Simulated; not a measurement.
# CH₃Br (triplet): one geometry, many settings at distance Br1–H2 along a hydrogen transfer = 1.779 Å

Aim: run CH₃Br (triplet) at one geometry under a spread of methods and options, and see what each costs and gives.

Program: an electronic-structure code, Gaussian basis. Level of theory: the settings change from run to run. These are calculated values, not measurements.

8 further runs of the same task are left out: 2 for a mislabelled method, 5 that didn't finish, 1 set aside as unsound or not needed.

## (1) The geometry

The geometry derives from fragments relaxed apart (PBE0/def2-TZVP) and kept rigid, so it is no stationary point. A hydrogen atom is moved between rigid fragments. No spin-orbit coupling is included. The filled d shell of Br may be among the frozen orbitals whatever the setting's name suggests; the logs give the count.

5 atoms, charge 0, spin multiplicity 3.

Atoms are counted from 1 here; the program's logs count them from 0.

Bond lengths: Br1–H2 1.779 Å, H2–C3 1.090 Å, C3–H4 1.079 Å, C3–H5 1.079 Å. Angles: Br1–H2–C3 180.0°, H2–C3–H4 112.6°, H2–C3–H5 112.6°, H4–C3–H5 134.8°.

Coordinates:

```csv
atom,x (Å),y (Å),z (Å)
Br1,-0.4516,0.0000,0.0000
H2,1.3274,0.0000,0.0000
C3,2.4174,0.0000,0.0000
H4,2.8319,0.0000,0.9962
H5,2.8319,0.0000,-0.9962
```

## (2) CASCI(4,3)/STO-3G

Contents of in.yaml:

```yaml
crystal:
  periodic: [false, false, false]
  atoms:
    - {symbol: Br, position_ang: [-0.451565, 0.000000, 0.000000]}
    - {symbol: H, position_ang: [1.327435, 0.000000, 0.000000]}
    - {symbol: C, position_ang: [2.417435, 0.000000, 0.000000]}
    - {symbol: H, position_ang: [2.831903, 0.000000, 0.996161]}
    - {symbol: H, position_ang: [2.831903, 0.000000, -0.996161]}
basis:
  gaussian: {orbitals: STO-3G}
magnetization: {spin_polarized: false, initial_magnetization: 2}
correlation: {active_space: {window: {electrons: 4, orbitals: 3}, fixed_orbitals: true}}
```

Started as:

```console
> dft run in.yaml --threads 1 --pin off --events-out ev --progress --plain --max-ram 2393MiB
```

What it wrote:

```text
Functional definition: HF
  name "HF"
  cite "Fock, Z. Phys. 61, 126 (1930) doi:10.1007/BF01340294"
  parent pbe
  exchange = exact_x
  correlation = 0
279 factors; integrals over basis functions are off by at most 1.8e-5 eV
mean field evaluation 1: about -70303.8137 eV, gradient 9.5e0 eV
mean field evaluation 2: about -70303.8429 eV, gradient 9.5e0 eV
mean field evaluation 4: about -70305.3445 eV, gradient 1.5e0 eV
mean field evaluation 8: about -70305.3842 eV, gradient 1.2e-2 eV
mean field evaluation 16: about -70304.6483 eV, gradient 1.3e-2 eV
mean field evaluation 32: about -70305.3813 eV, gradient 1.7e-1 eV
mean field evaluation 64: about -70304.6483 eV, gradient 2.0e-5 eV
mean field -70305.38423261 eV, -2583.6752158474 hartree, gradient 6.1e-7 eV, S^2 2.000000; 10 other end points of the search recorded, 0 dependent functions left out
reference -70305.38423261 eV, -2583.6752158474 hartree; 23, 21 occupied and 3, 5 virtual orbitals, 279 factors
state -70305.38423261 eV, -2583.6752158474 hartree
Total energy: -70305.38423261 eV, -2583.6752158474 hartree
```

It took 0.18 s on 1 thread of AMD EPYC 9R45, shared host.

From the report: 2 determinants; active occupations 2.00, 1.00, 1.00. With so small a space the active step adds no correlation: the energy is the mean field's.

## (3) BCCD(T) on UHF/6-31G*

in.yaml: that of step 2 with these lines changed.

```diff
@@ -9,4 +9,5 @@
 basis:
-  gaussian: {orbitals: STO-3G}
-magnetization: {spin_polarized: false, initial_magnetization: 2}
-correlation: {active_space: {window: {electrons: 4, orbitals: 3}, fixed_orbitals: true}}
+  gaussian: {orbitals: "6-31G*"}
+magnetization: {spin_polarized: true, initial_magnetization: 2}
+correlation: {method: bccd_t, electrons: outside_noble_gas}
+accuracy: high
```

The command is unchanged.

What it wrote, cut to the lines that bear on the results:

```text
Functional definition: HF
  name "HF"
  cite "Fock, Z. Phys. 61, 126 (1930) doi:10.1007/BF01340294"
  parent pbe
[...]
990 factors; integrals over basis functions are off by at most 4.1e-9 eV
[...]
mean field -71065.63085988 eV, -2611.6137640860 hartree, gradient 1.7e-8 eV, S^2 2.030712; 12 other end points of the search recorded, 0 dependent functions left out
determinant -71065.63085988 eV, -2611.6137640860 hartree, with singles and doubles -71072.29417404 eV, -2611.8586363647 hartree
determinant -71064.64296800 eV, -2611.5774597290 hartree, with singles and doubles -71071.26848780 eV, -2611.8209430906 hartree
determinant -71064.63763156 eV, -2611.5772636184 hartree, with singles and doubles -71071.26638395 eV, -2611.8208657756 hartree
15 core orbitals not correlated: weight in the atoms' cores, before any rotation towards them, 1.000 or more for the frozen orbitals, at most 0.000 for the correlated occupied ones
reference -71065.63085988 eV, -2611.6137640860 hartree; 8, 6 occupied and 33, 35 virtual orbitals, 990 factors
second order -5.75845888 eV of doubles, -0.00000000 eV of singles
cycle   1  -6.65784171 eV  change    5.5e-3 eV  update   3.0e-3
[...]
cycle  17  -6.65693097 eV  change  -7.0e-11 eV  update   1.2e-9
perturbative correction -0.12545706 eV, -0.0046104619 hartree
Total energy: -71072.41324792 eV, -2611.8630122490 hartree
```

Run time: 4.7 s. Hardware: 1 thread of AMD EPYC 9R45, shared host; peak memory 0.25 GiB.

From the report: ⟨S²⟩ of the determinant 2.031 (pure triplet: 2.00); correlation -6.7824 eV; largest double amplitude 0.04.

## (4) HF/cc-pVDZ

in.yaml: that of step 3 with these lines changed.

```diff
@@ -9,5 +9,5 @@
 basis:
-  gaussian: {orbitals: "6-31G*"}
-magnetization: {spin_polarized: true, initial_magnetization: 2}
-correlation: {method: bccd_t, electrons: outside_noble_gas}
-accuracy: high
+  gaussian: {orbitals: cc-pVDZ, fitting: {mean_field: def2-universal-jkfit}}
+magnetization: {spin_polarized: false, initial_magnetization: 2}
+hamiltonian: {xc: hf}
+output: {orbitals: {seedname: orbitals}}
```

Launched as before.

What it wrote:

```text
Functional definition: HF
  name "HF"
  cite "Fock, Z. Phys. 61, 126 (1930) doi:10.1007/BF01340294"
  parent pbe
  exchange = exact_x
  correlation = 0
395 factors; integrals over basis functions are off by at most 2.5e-1 eV
mean field evaluation 1: about -71072.1803 eV, gradient 1.2e1 eV
mean field evaluation 2: about -71072.9953 eV, gradient 3.8e0 eV
mean field evaluation 4: about -71073.1454 eV, gradient 6.5e-1 eV
mean field evaluation 8: about -71031.9058 eV, gradient 4.5e1 eV
mean field evaluation 16: about -71073.1410 eV, gradient 7.8e-1 eV
mean field evaluation 32: about -71072.6545 eV, gradient 3.1e0 eV
mean field -71073.15297888 eV, -2611.8901968606 hartree, gradient 2.5e-5 eV, S^2 2.000000; 3 other end points of the search recorded, 0 dependent functions left out
reference -71073.15297888 eV, -2611.8901968606 hartree; 23, 21 occupied and 33, 35 virtual orbitals, 395 factors
Total energy: -71073.15297888 eV, -2611.8901968606 hartree
```

Run time: 0.45 s. Hardware: 1 thread of AMD EPYC 9R45, shared host.

## (5) BCCD(T) on UHF/cc-pVDZ

in.yaml: that of step 4 with these lines changed.

```diff
@@ -9,5 +9,4 @@
 basis:
-  gaussian: {orbitals: cc-pVDZ, fitting: {mean_field: def2-universal-jkfit}}
-magnetization: {spin_polarized: false, initial_magnetization: 2}
-hamiltonian: {xc: hf}
-output: {orbitals: {seedname: orbitals}}
+  gaussian: {orbitals: cc-pVDZ}
+magnetization: {spin_polarized: true, initial_magnetization: 2}
+correlation: {method: bccd_t, electrons: outside_noble_gas}
```

Launched as before.

What it wrote, cut to the lines that bear on the results:

```text
Functional definition: HF
  name "HF"
  cite "Fock, Z. Phys. 61, 126 (1930) doi:10.1007/BF01340294"
  parent pbe
[...]
576 factors; integrals over basis functions are off by at most 1.5e-3 eV
[...]
mean field -71073.43972169 eV, -2611.9007344642 hartree, gradient 7.5e-6 eV, S^2 2.029386; 12 other end points of the search recorded, 0 dependent functions left out
determinant -71073.43972169 eV, -2611.9007344642 hartree, with singles and doubles -71080.66275642 eV, -2612.1661760946 hartree
determinant -71072.46332812 eV, -2611.8648526626 hartree, with singles and doubles -71079.66670725 eV, -2612.1295719629 hartree
determinant -71072.45818502 eV, -2611.8646636570 hartree, with singles and doubles -71079.66571002 eV, -2612.1295353155 hartree
15 core orbitals not correlated: weight in the atoms' cores, before any rotation towards them, 1.000 or more for the frozen orbitals, at most 0.000 for the correlated occupied ones
reference -71073.43972169 eV, -2611.9007344642 hartree; 8, 6 occupied and 33, 35 virtual orbitals, 576 factors
second order -6.25654525 eV of doubles, -0.00000000 eV of singles
cycle   1  -7.21793472 eV  change    5.1e-3 eV  update   2.1e-3
[...]
cycle   7  -7.21787362 eV  change    2.3e-6 eV  update   9.2e-6
perturbative correction -0.13134431 eV, -0.0048268142 hartree
Total energy: -71080.78893961 eV, -2612.1708132414 hartree
```

Run time: 3 s. Hardware: 1 thread of AMD EPYC 9R45, shared host.

From the report: ⟨S²⟩ of the determinant 2.029 (pure triplet: 2.00); correlation -7.3492 eV; largest double amplitude 0.04.

## (6) NEVPT2(2,4)/cc-pVDZ

in.yaml: that of step 5 with these lines changed.

```diff
@@ -10,3 +10,3 @@
   gaussian: {orbitals: cc-pVDZ}
-magnetization: {spin_polarized: true, initial_magnetization: 2}
-correlation: {method: bccd_t, electrons: outside_noble_gas}
+magnetization: {spin_polarized: false, initial_magnetization: 2}
+correlation: {method: sc_nevpt2, electrons: outside_noble_gas, active_space: {window: {electrons: 2, orbitals: 4}}}
```

Launched as before.

What it wrote, cut to the lines that bear on the results:

```text
Functional definition: HF
  name "HF"
  cite "Fock, Z. Phys. 61, 126 (1930) doi:10.1007/BF01340294"
  parent pbe
[...]
576 factors; integrals over basis functions are off by at most 1.5e-3 eV
[...]
mean field -71073.15423715 eV, -2611.8902431009 hartree, gradient 3.3e-6 eV, S^2 2.000000; 12 other end points of the search recorded, 0 dependent functions left out
reference -71073.15423715 eV, -2611.8902431009 hartree; 23, 21 occupied and 33, 35 virtual orbitals, 576 factors
state -71073.18295908 eV, -2611.8912986125 hartree
state -71073.18295908 eV, -2611.8912986125 hartree; corrected -71079.73492592 eV, -2612.1320789528 hartree
Total energy: -71079.73492592 eV, -2612.1320789528 hartree
```

Wall time 3.2 s (1 thread of AMD EPYC 9R45, shared host).

From the report: 8 determinants; active occupations 1.00, 1.00, 0.00, 0.00.

## (7) CCSD(T) on UHF/cc-pVDZ

in.yaml: that of step 6 with these lines changed.

```diff
@@ -10,3 +10,4 @@
   gaussian: {orbitals: cc-pVDZ}
-magnetization: {spin_polarized: false, initial_magnetization: 2}
-correlation: {method: sc_nevpt2, electrons: outside_noble_gas, active_space: {window: {electrons: 2, orbitals: 4}}}
+magnetization: {spin_polarized: true, initial_magnetization: 2}
+correlation: {method: ccsd_t, electrons: valence}
+output: {forces: true}
```

Same command.

What it wrote, cut to the lines that bear on the results:

```text
Functional definition: HF
  name "HF"
  cite "Fock, Z. Phys. 61, 126 (1930) doi:10.1007/BF01340294"
  parent pbe
[...]
576 factors; integrals over basis functions are off by at most 1.5e-3 eV
[...]
mean field -71073.43972169 eV, -2611.9007344642 hartree, gradient 7.5e-6 eV, S^2 2.029386; 12 other end points of the search recorded, 0 dependent functions left out
determinant -71073.43972169 eV, -2611.9007344642 hartree, with singles and doubles -71080.97832282 eV, -2612.1777729459 hartree
determinant -71072.46332812 eV, -2611.8648526626 hartree, with singles and doubles -71079.98136284 eV, -2612.1411353426 hartree
determinant -71072.45818502 eV, -2611.8646636570 hartree, with singles and doubles -71079.98035358 eV, -2612.1410982529 hartree
10 core orbitals not correlated: weight in the atoms' cores, before any rotation towards them, 1.000 or more for the frozen orbitals, at most 0.000 for the correlated occupied ones
reference -71073.43972169 eV, -2611.9007344642 hartree; 13, 11 occupied and 33, 35 virtual orbitals, 576 factors
second order -6.61034747 eV of doubles, -0.00000000 eV of singles
cycle   1  -7.53857091 eV  change    3.0e-5 eV  update   4.0e-4
[...]
cycle   8  -7.53865190 eV  change    9.9e-7 eV  update   4.2e-7
perturbative correction -0.13559504 eV, -0.0049830257 hartree
[...]
Total energy: -71081.11396862 eV, -2612.1827578372 hartree
Atom 0 at    -0.451565     0.000000     0.000000 Å, force    -1.428222     0.000000     0.000000 eV/Å
Atom 1 at     1.327435     0.000000     0.000000 Å, force    -0.467592    -0.000000    -0.000000 eV/Å
Atom 2 at     2.417435     0.000000     0.000000 Å, force     0.252105     0.000000     0.000000 eV/Å
Atom 3 at     2.831903     0.000000     0.996161 Å, force     0.821854     0.000000     0.243070 eV/Å
Atom 4 at     2.831903     0.000000    -0.996161 Å, force     0.821854     0.000000    -0.243070 eV/Å
Dipole moment:     0.241537    -0.000000    -0.000000 e Å
```

It took 9 s on 1 thread of AMD EPYC 9R45, shared host; peak memory 0.26 GiB.

From the report: ⟨S²⟩ of the determinant 2.029 (pure triplet: 2.00); correlation -7.6742 eV; T1 0.008; largest double amplitude 0.04.

## (8) BCCD(T) on ROHF/cc-pVDZ

in.yaml: that of step 7 with these lines changed.

```diff
@@ -9,5 +9,6 @@
 basis:
-  gaussian: {orbitals: cc-pVDZ}
-magnetization: {spin_polarized: true, initial_magnetization: 2}
-correlation: {method: ccsd_t, electrons: valence}
+  gaussian: {orbitals: cc-pVDZ, fitting: {mean_field: def2-universal-jkfit}}
+magnetization: {spin_polarized: false, initial_magnetization: 2}
+correlation: {method: bccd_t, electrons: outside_noble_gas}
+accuracy: high
 output: {forces: true}
```

Same command.

What it wrote, cut to the lines that bear on the results:

```text
Functional definition: HF
  name "HF"
  cite "Fock, Z. Phys. 61, 126 (1930) doi:10.1007/BF01340294"
  parent pbe
[...]
395 factors; integrals over basis functions are off by at most 2.5e-1 eV
[...]
mean field -71073.15297909 eV, -2611.8901968682 hartree, gradient 3.7e-8 eV, S^2 2.000000; 12 other end points of the search recorded, 0 dependent functions left out
[...]
determinant -71073.15297909 eV, -2611.8901968682 hartree, with singles and doubles -71080.65442603 eV, -2612.1658699587 hartree
determinant -71072.25952391 eV, -2611.8573629958 hartree, with singles and doubles -71079.65894196 eV, -2612.1292865937 hartree
determinant -71072.25474100 eV, -2611.8571872272 hartree, with singles and doubles -71079.65795150 eV, -2612.1292501951 hartree
15 core orbitals not correlated: weight in the atoms' cores, before any rotation towards them, 1.000 or more for the frozen orbitals, at most 0.000 for the correlated occupied ones
reference -71073.15297909 eV, -2611.8901968682 hartree; 8, 6 occupied and 33, 35 virtual orbitals, 395 factors
second order -6.40611954 eV of doubles, -0.15724563 eV of singles
cycle   1  -7.50335220 eV  change   -1.9e-3 eV  update   4.1e-3
[...]
cycle  18  -7.50037118 eV  change   3.2e-10 eV  update   1.2e-9
perturbative correction -0.13146571 eV, -0.0048312756 hartree
[...]
Total energy: -71080.78481598 eV, -2612.1706617008 hartree
Atom 0 at    -0.451565     0.000000     0.000000 Å, force    -1.466550    -0.000000    -0.000000 eV/Å
Atom 1 at     1.327435     0.000000     0.000000 Å, force    -0.434648     0.000000     0.000000 eV/Å
Atom 2 at     2.417435     0.000000     0.000000 Å, force     0.256094    -0.000000     0.000000 eV/Å
Atom 3 at     2.831903     0.000000     0.996161 Å, force     0.822552    -0.000000     0.243419 eV/Å
Atom 4 at     2.831903     0.000000    -0.996161 Å, force     0.822552    -0.000000    -0.243419 eV/Å
Dipole moment:     0.240621     0.000000     0.000000 e Å
```

It took 5.5 s on 1 thread of AMD EPYC 9R45, shared host; peak memory 0.25 GiB.

From the report: correlation -7.6318 eV; largest double amplitude 0.04.

## (9) All runs side by side

Where basis and cores are those of an earlier UCCSDT(Q)/cc-pVDZ run (-71080.8159 eV), and the state is the same kind, the miss against it is given.

```csv
level,correlated,functions,energy (eV),from UCCSDT(Q) (meV),time
"CASCI(4,3)/STO-3G",,26,-70305.3842,,0.18 s
BCCD(T) on UHF/6-31G*,outside noble gas,56,-71072.4132,,4.7 s
HF/cc-pVDZ,,56,-71073.1530,7662.9,0.45 s
BCCD(T) on UHF/cc-pVDZ,outside noble gas,56,-71080.7889,27.0,3 s
"NEVPT2(2,4)/cc-pVDZ",outside noble gas,56,-71079.7349,1081.0,3.2 s
CCSD(T) on UHF/cc-pVDZ,valence,56,-71081.1140,,9 s
BCCD(T) on ROHF/cc-pVDZ,outside noble gas,56,-71080.7848,31.1,5.5 s
```

## (10) Summary of results

| quantity | value |
| --- | --- |
| runs | 7 |
| quickest | CASCI(4,3)/STO-3G, 0.18 s |
| slowest | CCSD(T) on UHF/cc-pVDZ, 9 s |

Total energies in different bases, with other cores or another treatment of relativity can't be set against each other. CCSD(T) on UHF/cc-pVDZ took 50 times as long as CASCI(4,3)/STO-3G; the jobs differ in more than the method. Among the correlated runs with a miss given, it spans +27 to +1081 meV. Hartree-Fock, CASSCF and CASCI lack dynamic correlation by design.
